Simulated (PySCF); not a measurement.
# C₅H₉NO₂: NMR shifts in gas and solvents

Aim: compute the NMR shifts of C₅H₉NO₂ (`O=[N+]([O-])C1CCCC1`), and see what a dielectric continuum does where one was used.

Computed with PySCF 2.14.0, with density-fitted response routines of our own, on a single molecule, in the gas phase or a continuum. Atoms are numbered from 0 throughout.

**What was measured.**

From Pretsch, Buehlmann, Badertscher, Structure Determination of Organic Compounds, 4th ed. (2009), for a solution: 13C shift of C3 against TMS 87 ppm; 13C shift of C4, C7 against TMS 32.6 ppm; 13C shift of C5, C6 against TMS 24.8 ppm.

The runs below are set against these values where they give the same quantity.

### Step 1. The molecule as given

17 atoms, charge 0, multiplicity 1; geometry from: GFN2-xTB. The atoms were then displaced at random by about 0.01 Å, so the start is not that level's minimum.

Bonds of the start (Å): O0–N1 1.18, N1–O2 1.19, N1–C3 1.45, C3–C4 1.57, C4–C5 1.53, C5–C6 1.52, C6–C7 1.54, C7–C3 1.55, C3–H8 1.09, C4–H9 1.10, C4–H10 1.07, C5–H11 1.08, C5–H12 1.10, C6–H13 1.11, C6–H14 1.10, C7–H15 1.10, C7–H16 1.09.

### Step 2. Relaxing the molecule at PBE0-D3(BJ)/def2-TZVP

What the job is given:

```
{"job": {"xc": "PBE0", "basis": "def2-TZVP", "d3": "d3bj", "grid": 2, "shake": 0.01, "kind": "geom"}, "charge": 0, "multiplicity": 1}
O      1.565420     1.131940    -1.409060
N      1.896210     0.513600    -0.456960
O      3.014890     0.152540    -0.252260
C      0.913820     0.086410     0.524710
C      0.257120    -1.225760    -0.022670
C     -1.009540    -0.748240    -0.726630
C     -1.526270     0.322100     0.216750
C     -0.258260     1.092920     0.629300
H      1.418740    -0.074860     1.481740
H     -0.000450    -1.867220     0.837950
H      0.936730    -1.766180    -0.652400
H     -0.745140    -0.310310    -1.681420
H     -1.741640    -1.553420    -0.895050
H     -2.283920     0.976670    -0.251490
H     -2.006420    -0.151640     1.086720
H     -0.355160     1.514480     1.645610
H     -0.092630     1.918810    -0.064660
```

The run is started by

```bash
> OMP_NUM_THREADS=2 python probes_run.py task.json out
```

This one command runs all jobs of the session in turn.

Log:

```text
step   0  E = -400.77734529  max force = 0.039546
step   1  E = -400.78246296  max force = 0.005482
step   2  E = -400.78264380  max force = 0.006152
step   3  E = -400.78251100  max force = 0.006936
step   4  E = -400.78281105  max force = 0.001321
step   5  E = -400.78285385  max force = 0.000395
step   6  E = -400.78292768  max force = 0.001073
step   7  E = -400.78301743  max force = 0.001317
step   8  E = -400.78310026  max force = 0.001639
step   9  E = -400.78313551  max force = 0.000806
step  10  E = -400.78314403  max force = 0.000209
optimisation converged
```

Run time: 22 min. Hardware: 2 threads of Intel Xeon at 2.50GHz, shared host; peak memory 2 GiB.

Step by step: (the energy doesn't fall at every step)

```
step  energy from step 0 (eV)  largest force component (eV/Å)
   0                   0.0000                          2.0335
   1                  -0.1393                          0.2819
   2                  -0.1442                          0.3163
   3                  -0.1406                          0.3567
   4                  -0.1487                          0.0679
   5                  -0.1499                          0.0203
   6                  -0.1519                          0.0552
   7                  -0.1543                          0.0677
   8                  -0.1566                          0.0843
   9                  -0.1576                          0.0414
  10                  -0.1578                          0.0107
```

Close pairs (by a distance rule), those that changed most:

```
  bond  before (Å)  after (Å)  change (Å)
 N1–C3       1.453      1.506      +0.052
 O0–N1       1.182      1.211      +0.029
 C3–C4       1.566      1.537      -0.029
C4–H10       1.073      1.091      +0.018
 N1–O2       1.193      1.210      +0.017
C6–H13       1.105      1.091      -0.014
 C3–C7       1.548      1.534      -0.014
C7–H15       1.105      1.090      -0.014
```

The next job starts from the end point, and lists it.

```
                         at the end point                value
  point group (found at 0.08 Å tolerance)                   C1
rotational constants (GHz, main isotopes)  4.132, 1.528, 1.473
                        dipole moment (D)                 3.89
```

### Step 3. Shielding tensors: PBE0/pcSseg-2

What the job is given:

```
{"job": {"kind": "nmr", "xc": "PBE0", "basis": "pcSseg-2"}, "charge": 0, "multiplicity": 1}
O      1.365709     0.899796    -1.763180
N      1.837184     0.649168    -0.675957
O      3.017630     0.655962    -0.409658
C      0.892727     0.244323     0.424335
C      0.384390    -1.176718     0.130851
C     -0.989038    -0.975368    -0.496604
C     -1.550522     0.199225     0.294847
C     -0.352224     1.140254     0.462500
H      1.506169     0.291636     1.319938
H      0.285610    -1.695699     1.088267
H      1.082865    -1.751295    -0.479235
H     -0.881929    -0.703794    -1.549565
H     -1.609961    -1.871176    -0.439401
H     -2.392770     0.688342    -0.196493
H     -1.899651    -0.147265     1.272671
H     -0.391278     1.719870     1.385262
H     -0.306562     1.842473    -0.370480
```

Method: GIAO PBE0/pcSseg-2 NMR shielding, non-relativistic, gas phase.

Log:

```text
coarse grid: 14248 points
cycle   1  E = -400.5231400881  dE =  1.487e+00  |g| = 1.170e+00  |ddm| = 2.851e+00
cycle   2  E = -400.0117008808  dE =  5.114e-01  |g| = 2.154e+00  |ddm| = 1.706e+00
cycle   3  E = -400.7658180897  dE = -7.541e-01  |g| = 1.175e-01  |ddm| = 1.145e+00
cycle   4  E = -400.7668258779  dE = -1.008e-03  |g| = 1.026e-01  |ddm| = 1.751e-01
cycle   5  E = -400.7687501689  dE = -1.924e-03  |g| = 4.273e-02  |ddm| = 8.124e-02
cycle   6  E = -400.7690619483  dE = -3.118e-04  |g| = 1.219e-02  |ddm| = 3.076e-02
cycle   7  E = -400.7690906399  dE = -2.869e-05  |g| = 2.047e-03  |ddm| = 9.345e-03
cycle   8  E = -400.7690914473  dE = -8.074e-07  |g| = 5.190e-04  |ddm| = 2.017e-03
final grid: 137800 points
cycle   9  E = -400.7689400050  dE = -1.261e-04  |g| = 1.258e-02  |ddm| = 9.548e-02
cycle  10  E = -400.7688853197  dE =  5.469e-05  |g| = 2.144e-02  |ddm| = 2.170e-02
cycle  11  E = -400.7689706098  dE = -8.529e-05  |g| = 2.031e-03  |ddm| = 1.337e-02
cycle  12  E = -400.7689713053  dE = -6.955e-07  |g| = 8.681e-04  |ddm| = 1.584e-03
cycle  13  E = -400.7689713926  dE = -8.729e-08  |g| = 5.416e-04  |ddm| = 7.303e-04
cycle  14  E = -400.7689714478  dE = -5.524e-08  |g| = 7.297e-05  |ddm| = 3.550e-04
cycle  15  E = -400.7689714488  dE = -9.964e-10  |g| = 1.506e-05  |ddm| = 6.703e-05
converged SCF energy = -400.7689714488

GIAO shielding tensors (ppm)
atom      isotropic    diamagn.    paramagn.     s11        s22        s33       span
  0 O     -301.432     395.512    -696.943   -660.741   -426.794    183.240    843.982
  1 N     -179.810     307.740    -487.550   -299.502   -288.604     48.678    348.180
  2 O     -348.418     391.519    -739.937   -740.739   -425.879    121.364    862.104
  3 C       94.042     251.003    -156.961     65.173     75.862    141.090     75.917
  4 C      144.696     245.820    -101.125    117.929    153.495    162.663     44.734
  5 C      156.256     245.637     -89.381    132.357    166.318    170.092     37.735
  6 C      154.763     244.044     -89.281    127.109    163.506    173.674     46.565
  7 C      151.190     246.017     -94.828    124.890    155.738    172.941     48.051
  8 H       26.598      32.088      -5.490     23.734     25.290     30.769      7.036
  9 H       29.679      31.349      -1.670     24.592     28.092     36.354     11.762
 10 H       29.436      30.112      -0.676     25.376     27.419     35.513     10.137
 11 H       29.408      31.673      -2.265     25.728     26.683     35.814     10.086
 12 H       29.820      29.113       0.708     25.267     27.035     37.159     11.891
 13 H       29.448      28.946       0.502     25.072     26.825     36.447     11.375
 14 H       30.054      30.465      -0.410     25.204     27.953     37.006     11.802
 15 H       29.394      30.013      -0.620     24.439     27.604     36.138     11.700
 16 H       29.090      31.597      -2.507     25.621     26.718     34.931      9.310
```

Run time: 3.9 min. Hardware: 2 threads of Intel Xeon at 2.50GHz, shared host; peak memory 2.8 GiB.

Shifts follow as δ = σ(reference) − σ, with reference shieldings (ppm) from runs at the same level and on the same kind of geometry: 1H TMS 31.52, 13C TMS 186.0, 15N NH3 263.8, 17O H2O 329.5. The references are single molecules in the gas phase, so shifts against H2O, NH3, PH3, H3PO4 or CFCl3 are not on the usual liquid scales and can be off by tens of ppm. Atoms listed in one row are averaged.

```
   atoms                        environment  σ (ppm)  δ (ppm)  measured
      C3                 sp3 CH bonded to N     94.0     92.0      87.0
  C4, C7                  sp3 CH2 in a ring    147.9     38.1      32.6
  C5, C6                  sp3 CH2 in a ring    155.5     30.5      24.8
      H8  hydrogen on an sp3 CH bonded to N    26.60     4.93         –
H10, H16   hydrogen on an sp3 CH2 in a ring    29.26     2.26         –
H11, H13   hydrogen on an sp3 CH2 in a ring    29.43     2.09         –
 H9, H15   hydrogen on an sp3 CH2 in a ring    29.54     1.99         –
H12, H14   hydrogen on an sp3 CH2 in a ring    29.94     1.59         –
      O2                 oxygen bonded to N   -348.4    678.0         –
      O0                 oxygen bonded to N   -301.4    631.0         –
      N1                     nitro nitrogen   -179.8    443.6         –
```

Sources of the measured values: solution, not stated per compound (mostly CDCl3 or CCl4); Pretsch, Buehlmann, Badertscher, Structure Determination of Organic Compounds, 4th ed. (2009), against TMS.

The run also stored atomic charges by several schemes (e):

```
 atoms  Mulliken    IAO  Hirshfeld  ESP fit
    O0     -0.33  -0.40      -0.18    -0.38
    N1      0.40   0.58       0.23     0.58
    O2     -0.32  -0.39      -0.19    -0.42
    C3     -0.02  -0.07       0.01     0.17
C4, C7     -0.03  -0.28      -0.08    -0.15
C5, C6     -0.07  -0.27      -0.08    -0.06
```

Mayer bond orders: O0–N1 1.57, N1–O2 1.62, N1–C3 0.82, C3–C4 1.00, C4–C5 0.96, C5–C6 0.97, C6–C7 1.00, C7–C3 1.01.

Ring of atoms C3, C4, C5, C6, C7: NICS(0) -5.4, NICS(1) -3.6, NICS(1)zz -5.0 ppm (means of both faces).

### Step 4. Nuclear shieldings: KT3/pcSseg-2

The job, as its differences from that of step 3:

```diff
@@ -1,2 +1,2 @@
-{"job": {"kind": "nmr", "xc": "PBE0", "basis": "pcSseg-2"}, "charge": 0, "multiplicity": 1}
+{"job": {"kind": "nmr", "xc": "KT3", "basis": "pcSseg-2", "pop": false}, "charge": 0, "multiplicity": 1}
 O      1.365709     0.899796    -1.763180
```

Method: GIAO KT3/pcSseg-2 NMR shielding, non-relativistic, gas phase.

Log:

```text
coarse grid: 14248 points
cycle   1  E = -406.8722143386  dE =  1.272e+00  |g| = 1.284e+00  |ddm| = 2.926e+00
cycle   2  E = -405.8382920003  dE =  1.034e+00  |g| = 2.733e+00  |ddm| = 2.835e+00
cycle   3  E = -407.1642863350  dE = -1.326e+00  |g| = 2.569e-01  |ddm| = 2.204e+00
cycle   4  E = -407.1563039894  dE =  7.982e-03  |g| = 3.400e-01  |ddm| = 4.373e-01
cycle   5  E = -407.1751622212  dE = -1.886e-02  |g| = 1.590e-01  |ddm| = 2.583e-01
cycle   6  E = -407.1803664863  dE = -5.204e-03  |g| = 2.447e-02  |ddm| = 1.201e-01
cycle   7  E = -407.1804904784  dE = -1.240e-04  |g| = 5.663e-03  |ddm| = 2.365e-02
cycle   8  E = -407.1804975550  dE = -7.077e-06  |g| = 1.600e-03  |ddm| = 7.288e-03
final grid: 137800 points
cycle   9  E = -407.2012370316  dE = -6.582e-04  |g| = 1.287e-02  |ddm| = 2.482e-01
cycle  10  E = -407.2011609592  dE =  7.607e-05  |g| = 2.421e-02  |ddm| = 2.545e-02
cycle  11  E = -407.2012607336  dE = -9.977e-05  |g| = 4.239e-03  |ddm| = 1.692e-02
cycle  12  E = -407.2012636548  dE = -2.921e-06  |g| = 1.768e-03  |ddm| = 4.163e-03
cycle  13  E = -407.2012635532  dE =  1.016e-07  |g| = 1.922e-03  |ddm| = 2.092e-03
cycle  14  E = -407.2012643021  dE = -7.489e-07  |g| = 1.900e-04  |ddm| = 1.248e-03
cycle  15  E = -407.2012643108  dE = -8.710e-09  |g| = 5.718e-05  |ddm| = 2.235e-04
cycle  16  E = -407.2012643116  dE = -7.626e-10  |g| = 1.204e-05  |ddm| = 5.304e-05
converged SCF energy = -407.2012643116

GIAO shielding tensors (ppm)
atom      isotropic    diamagn.    paramagn.     s11        s22        s33       span
  0 O     -260.200     397.032    -657.231   -580.986   -369.318    169.705    750.691
  1 N     -143.338     307.836    -451.173   -238.957   -232.206     41.150    280.108
  2 O     -304.030     391.213    -695.242   -650.674   -366.801    105.386    756.060
  3 C       94.109     252.258    -158.149     67.381     77.058    137.889     70.507
  4 C      141.158     246.800    -105.642    115.159    148.767    159.546     44.386
  5 C      152.407     246.104     -93.697    129.456    162.188    165.579     36.123
  6 C      151.018     244.603     -93.585    124.216    159.608    169.230     45.015
  7 C      147.611     247.082     -99.472    122.066    151.912    168.853     46.788
  8 H       26.684      31.512      -4.828     23.962     25.479     30.611      6.650
  9 H       29.720      31.552      -1.832     24.788     28.243     36.130     11.342
 10 H       29.386      30.197      -0.811     25.548     27.572     35.038      9.490
 11 H       29.520      32.276      -2.756     25.967     26.964     35.628      9.661
 12 H       29.832      28.674       1.158     25.475     27.270     36.752     11.277
 13 H       29.465      28.678       0.787     25.269     27.076     36.051     10.781
 14 H       30.126      30.627      -0.501     25.377     28.185     36.817     11.440
 15 H       29.395      29.800      -0.405     24.672     27.785     35.729     11.057
 16 H       29.182      32.072      -2.890     25.815     26.999     34.732      8.917
```

It took 4.1 min on 2 threads of Intel Xeon at 2.50GHz, shared host; peak memory 2.2 GiB.

This run: δ C3 89.1, C4 38.9, C5 31.5, O2 629.3, H8 4.95, H10 2.35 ppm (means over like atoms).

### Step 5. NMR shieldings: wB97X-D/pcSseg-2

The job, as its differences from that of step 4:

```diff
@@ -1,2 +1,2 @@
-{"job": {"kind": "nmr", "xc": "KT3", "basis": "pcSseg-2", "pop": false}, "charge": 0, "multiplicity": 1}
+{"job": {"kind": "nmr", "xc": "wB97X-D", "basis": "pcSseg-2", "pop": false}, "charge": 0, "multiplicity": 1}
 O      1.365709     0.899796    -1.763180
```

With the program's defaults for keys left out, this is: GIAO wB97X-D/pcSseg-2 NMR shielding, non-relativistic, gas phase.

Log:

```text
coarse grid: 14248 points
cycle   1  E = -400.8151476780  dE =  1.791e+00  |g| = 1.232e+00  |ddm| = 2.825e+00
cycle   2  E = -400.5561488206  dE =  2.590e-01  |g| = 1.853e+00  |ddm| = 1.531e+00
cycle   3  E = -401.0860999902  dE = -5.300e-01  |g| = 7.220e-02  |ddm| = 9.135e-01
cycle   4  E = -401.0869629171  dE = -8.629e-04  |g| = 3.776e-02  |ddm| = 8.059e-02
cycle   5  E = -401.0872610241  dE = -2.981e-04  |g| = 1.134e-02  |ddm| = 3.868e-02
cycle   6  E = -401.0872862078  dE = -2.518e-05  |g| = 6.257e-03  |ddm| = 1.048e-02
cycle   7  E = -401.0872930740  dE = -6.866e-06  |g| = 2.631e-03  |ddm| = 4.693e-03
final grid: 137800 points
cycle   8  E = -401.0876520501  dE = -3.522e-04  |g| = 9.111e-03  |ddm| = 1.008e-01
cycle   9  E = -401.0876452504  dE =  6.800e-06  |g| = 1.172e-02  |ddm| = 1.820e-02
cycle  10  E = -401.0876701611  dE = -2.491e-05  |g| = 2.365e-03  |ddm| = 7.864e-03
cycle  11  E = -401.0876709661  dE = -8.049e-07  |g| = 1.065e-03  |ddm| = 1.913e-03
cycle  12  E = -401.0876711710  dE = -2.050e-07  |g| = 3.459e-04  |ddm| = 8.371e-04
cycle  13  E = -401.0876711899  dE = -1.890e-08  |g| = 6.000e-05  |ddm| = 2.150e-04
cycle  14  E = -401.0876711909  dE = -1.005e-09  |g| = 2.439e-05  |ddm| = 8.496e-05
cycle  15  E = -401.0876711911  dE = -1.772e-10  |g| = 5.452e-06  |ddm| = 3.149e-05
converged SCF energy = -401.0876711911

GIAO shielding tensors (ppm)
atom      isotropic    diamagn.    paramagn.     s11        s22        s33       span
  0 O     -306.889     394.411    -701.300   -668.488   -435.455    183.276    851.764
  1 N     -187.087     308.126    -495.213   -310.323   -300.058     49.120    359.443
  2 O     -353.306     390.864    -744.170   -748.179   -435.360    123.620    871.799
  3 C       93.383     248.971    -155.587     63.860     74.718    141.573     77.713
  4 C      145.500     244.259     -98.759    119.130    154.264    163.105     43.975
  5 C      156.768     243.699     -86.931    133.184    166.692    170.428     37.243
  6 C      155.309     242.498     -87.190    128.119    163.926    173.881     45.762
  7 C      151.662     244.644     -92.982    125.618    156.129    173.240     47.621
  8 H       26.770      32.039      -5.269     23.918     25.459     30.933      7.015
  9 H       29.836      31.183      -1.347     24.798     28.223     36.485     11.688
 10 H       29.613      29.955      -0.343     25.548     27.570     35.719     10.171
 11 H       29.546      31.365      -1.819     25.902     26.796     35.939     10.037
 12 H       29.962      29.235       0.727     25.428     27.165     37.294     11.867
 13 H       29.601      28.975       0.626     25.247     26.953     36.602     11.355
 14 H       30.198      30.389      -0.191     25.411     28.056     37.127     11.716
 15 H       29.544      29.993      -0.449     24.602     27.738     36.292     11.691
 16 H       29.222      31.407      -2.185     25.787     26.838     35.042      9.255
```

Wall time 5.1 min (2 threads of Intel Xeon at 2.50GHz, shared host); peak memory 3 GiB.

Key values: δ C3 92.9, C4 37.7, C5 30.3, O2 681.5, H8 4.86, H10 2.22 ppm (means over like atoms).

### Step 6. NMR shieldings: B97-2/pcSseg-2

The job, as its differences from that of step 5:

```diff
@@ -1,2 +1,2 @@
-{"job": {"kind": "nmr", "xc": "wB97X-D", "basis": "pcSseg-2", "pop": false}, "charge": 0, "multiplicity": 1}
+{"job": {"kind": "nmr", "xc": "B97-2", "basis": "pcSseg-2", "pop": false}, "charge": 0, "multiplicity": 1}
 O      1.365709     0.899796    -1.763180
```

Level: GIAO B97-2/pcSseg-2 NMR shielding, non-relativistic, gas phase.

Log:

```text
coarse grid: 14248 points
cycle   1  E = -400.8195495519  dE =  1.438e+00  |g| = 1.192e+00  |ddm| = 2.849e+00
cycle   2  E = -400.2522536722  dE =  5.673e-01  |g| = 2.227e+00  |ddm| = 1.781e+00
cycle   3  E = -401.0713076422  dE = -8.191e-01  |g| = 1.298e-01  |ddm| = 1.221e+00
cycle   4  E = -401.0724905281  dE = -1.183e-03  |g| = 1.147e-01  |ddm| = 1.957e-01
cycle   5  E = -401.0747735443  dE = -2.283e-03  |g| = 5.351e-02  |ddm| = 9.068e-02
cycle   6  E = -401.0752836350  dE = -5.101e-04  |g| = 1.331e-02  |ddm| = 3.731e-02
cycle   7  E = -401.0753184749  dE = -3.484e-05  |g| = 2.316e-03  |ddm| = 1.039e-02
cycle   8  E = -401.0753195255  dE = -1.051e-06  |g| = 5.438e-04  |ddm| = 2.283e-03
final grid: 137800 points
cycle   9  E = -401.0773806305  dE = -1.767e-04  |g| = 4.609e-03  |ddm| = 1.085e-01
cycle  10  E = -401.0773756163  dE =  5.014e-06  |g| = 6.859e-03  |ddm| = 9.350e-03
cycle  11  E = -401.0773845557  dE = -8.939e-06  |g| = 1.311e-03  |ddm| = 5.030e-03
cycle  12  E = -401.0773846473  dE = -9.166e-08  |g| = 1.097e-03  |ddm| = 1.314e-03
cycle  13  E = -401.0773848520  dE = -2.047e-07  |g| = 3.778e-04  |ddm| = 7.395e-04
cycle  14  E = -401.0773848786  dE = -2.655e-08  |g| = 5.115e-05  |ddm| = 2.262e-04
cycle  15  E = -401.0773848791  dE = -5.244e-10  |g| = 1.096e-05  |ddm| = 4.871e-05
converged SCF energy = -401.0773848791

GIAO shielding tensors (ppm)
atom      isotropic    diamagn.    paramagn.     s11        s22        s33       span
  0 O     -293.482     396.112    -689.594   -647.633   -416.161    183.349    830.982
  1 N     -172.565     308.221    -480.786   -287.422   -278.485     48.212    335.634
  2 O     -338.861     391.987    -730.848   -724.449   -415.006    122.872    847.321
  3 C       94.276     251.585    -157.309     65.935     76.611    140.282     74.347
  4 C      144.130     246.652    -102.521    117.814    152.583    161.994     44.180
  5 C      155.332     246.226     -90.893    131.860    165.298    168.838     36.978
  6 C      153.865     244.719     -90.853    126.817    162.543    172.236     45.420
  7 C      150.396     246.866     -96.470    124.521    154.867    171.800     47.279
  8 H       26.734      32.239      -5.505     23.916     25.457     30.830      6.915
  9 H       29.793      31.580      -1.787     24.790     28.230     36.359     11.569
 10 H       29.540      30.314      -0.774     25.548     27.574     35.497      9.949
 11 H       29.528      32.073      -2.545     25.928     26.839     35.817      9.889
 12 H       29.929      29.072       0.858     25.461     27.191     37.136     11.675
 13 H       29.565      28.991       0.573     25.272     26.986     36.436     11.165
 14 H       30.166      30.632      -0.466     25.406     28.092     37.001     11.595
 15 H       29.509      30.145      -0.637     24.638     27.759     36.129     11.491
 16 H       29.198      31.946      -2.748     25.785     26.892     34.917      9.131
```

Run time: 3.9 min. Hardware: 2 threads of Intel Xeon at 2.50GHz, shared host; peak memory 2.8 GiB.

This run: δ C3 91.1, C4 38.1, C5 30.8, O2 666.5, H8 4.90, H10 2.27 ppm (means over like atoms).

(Continued in part 2 of 2.)
